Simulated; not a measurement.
# Ta2CN: what a guessed cell relaxes into

The task: take a trial cell of Ta2CN to zero force and stress.

Program: an electronic-structure code. Level of theory: DFT PBE, scalar-relativistic, plane waves, PAW. These are calculated values, not measurements.

### 1 Starting point

It takes space group P4/mmm (No. 123, tetragonal). The conventional cell has a = 3.780 Å, b = 3.780 Å, c = 3.498 Å, α = 90.00°, β = 90.00°, γ = 90.00°. Ta (site symmetry mmm) has 2 C at 1.89 Å and 4 N at 2.58 Å in its first shell of neighbours. C (site symmetry 4/mmm) has 4 Ta at 1.89 Å in its first shell of neighbours. N (site symmetry 4/mmm) is surrounded by 8 Ta at 2.58 Å.

Structure file:

```cif
data_structure
_symmetry_space_group_name_H-M 'P4/mmm'
_symmetry_Int_Tables_number 123
_cell_length_a 3.7798
_cell_length_b 3.7798
_cell_length_c 3.4979
_cell_angle_alpha 90.000
_cell_angle_beta 90.000
_cell_angle_gamma 90.000
_cell_volume 49.98
loop_
_atom_site_label
_atom_site_type_symbol
_atom_site_symmetry_multiplicity
_atom_site_Wyckoff_symbol
_atom_site_fract_x
_atom_site_fract_y
_atom_site_fract_z
_atom_site_occupancy
Ta1 Ta 2 f 0.50000 0.00000 0.00000 1
C1 C 1 a 0.00000 0.00000 0.00000 1
N1 N 1 d 0.50000 0.50000 0.50000 1
```

Recipe of the guess: species swapped into a database cell of CaH2Pd (P4/mmm, No. 123), with N on the Ca sites, Ta on the H sites and C on the Pd sites. Its size is a rough estimate.

### 2 A first look at the guess

input.yaml reads:

```yaml
crystal:
  lattice:
    - [3.77984147, 0.0, 0.0]
    - [0.0, 3.77984147, 0.0]
    - [0.0, 0.0, 3.49791124]
  atoms:
    - { symbol: Ta, position: [0.5, 0.0, 0.0] }
    - { symbol: Ta, position: [0.0, 0.5, 0.0] }
    - { symbol: C, position: [0.0, 0.0, 0.0] }
    - { symbol: "N", position: [0.5, 0.5, 0.5] }
basis:
  ecutwfc: 420
kpoints:
  mp_grid: { grid: [4, 4, 6] }
hamiltonian:
  xc: pbe
scf:
  occupations: { method: gaussian, width: 0.1 }
  lower_state_search: "off"
output:
  forces: true
  stress: true
  eigenvalues: true
```

Command:

```console
> dft run input.yaml --threads 1 --pin off --max-ram 2560MiB --backend cpu --events-out ev --progress --plain --runs-dir out
```

What it wrote, cut to the lines that bear on the results:

```text
[...]
SCF converged after 7 iterations
Free energy (F): -20493.660396 eV
[...]
E sigma→0 (E₀):  -20493.654008 eV
Entropy (-TS):   -0.012777 eV (-3.194 meV/atom)
Fermi energy:    17.022961 eV
[...]
--- Forces (eV/Å), atoms counted from 1 ---
  atom   1  Ta     0.00000000     0.00000000     0.00000000
  atom   2  Ta     0.00000000     0.00000000     0.00000000
  atom   3  C     -0.00000000    -0.00000000     0.00000000
  atom   4  N      0.00000000     0.00000000     0.00000000
[...]
--- Stress (GPa, compression-positive) ---
       83.076885       0.000000       0.000000
        0.000000      83.076885       0.000000
        0.000000       0.000000     -23.814428
  P = ⅓ Tr σ = 47.4464 GPa (474.464 kbar)
--- Band table (eV; the first three rows and the last of 24) ---
  k-point 0: bands = ["-51.2401", "-50.9917", "-18.6224", "-18.6224", "-18.0195", "-17.6671", "-17.1944", "-17.1944", "1.3682", "3.1141", "12.8000", "12.9444", "13.5555", "13.6072", "13.6072", "15.8960", "15.8980", "16.1034", "16.1034", "16.5816", "17.2514", "17.2514", "20.4453", [...]
[...]
```

It took 5 s on 1 thread of AMD EPYC (Zen 3), shared host; peak memory 0.34 GiB.

The probe gives pressure 47.4 GPa, largest force 0.00 eV/Å, gap on this mesh none (metal). A guess like this is first relaxed loosely on the coarse mesh.

### 3 Spin check on a coarse mesh

input.yaml, as its differences from that of step 2:

```diff
@@ -6,4 +6,4 @@
   atoms:
-    - { symbol: Ta, position: [0.5, 0.0, 0.0] }
-    - { symbol: Ta, position: [0.0, 0.5, 0.0] }
+    - { symbol: Ta, position: [0.5, 0.0, 0.0], spin: 1.0 }
+    - { symbol: Ta, position: [0.0, 0.5, 0.0], spin: 1.0 }
     - { symbol: C, position: [0.0, 0.0, 0.0] }
@@ -23 +23,4 @@
   eigenvalues: true
+  populations: true
+magnetization:
+  spin_polarized: true
```

Command:

```console
> dft run input.yaml --threads 1 --pin off --max-ram 2560MiB --backend cpu --events-out ev --progress --plain --runs-dir out
```

What it wrote, cut to the lines that bear on the results:

```text
[...]
SCF converged after 17 iterations
Magnetization: 0.0000 μB (17.5000 up, 17.5000 down)
Absolute magnetization: 0.0000 μB (∫|ρ↑−ρ↓|, with the PAW one-centre terms)
Spin contamination: 0.0000 ħ² per cell (⟨S²⟩ above its minimum at these occupations)
[...]
        0.000000      83.076492       0.000000
        0.000000       0.000000     -23.814089
  P = ⅓ Tr σ = 47.4463 GPa (474.463 kbar)
--- Band table (eV; the first three rows and the last of 48) ---
[... band rows left out ...]
[...]
--- Löwdin populations: 4 sites ---
  site symbol       q [e]    m [muB]
     0     Ta     12.2310     0.0000
     1     Ta     12.2310     0.0000
     2      C      4.6331     0.0000
     3      N      5.7634    -0.0000
  spilling = 0.004045 (of n_electrons = 35.000000)
```

Run time: 13 s. Hardware: 1 thread of AMD EPYC (Zen 3), shared host; peak memory 0.36 GiB.

Site by site:

| atom | Löwdin electrons |
| --- | --- |
| Ta1 | 12.23 |
| Ta2 | 12.23 |
| C3 | 4.63 |
| N4 | 5.76 |

The same cell is solved with trial moments on Ta. The largest site moment that stays is 0.00 μB and the cell's total 0.00 μB. The workflow keeps spin only above 0.25 μB on a site, so the next run goes without spin.

(Part 1 of 3 ends here.)
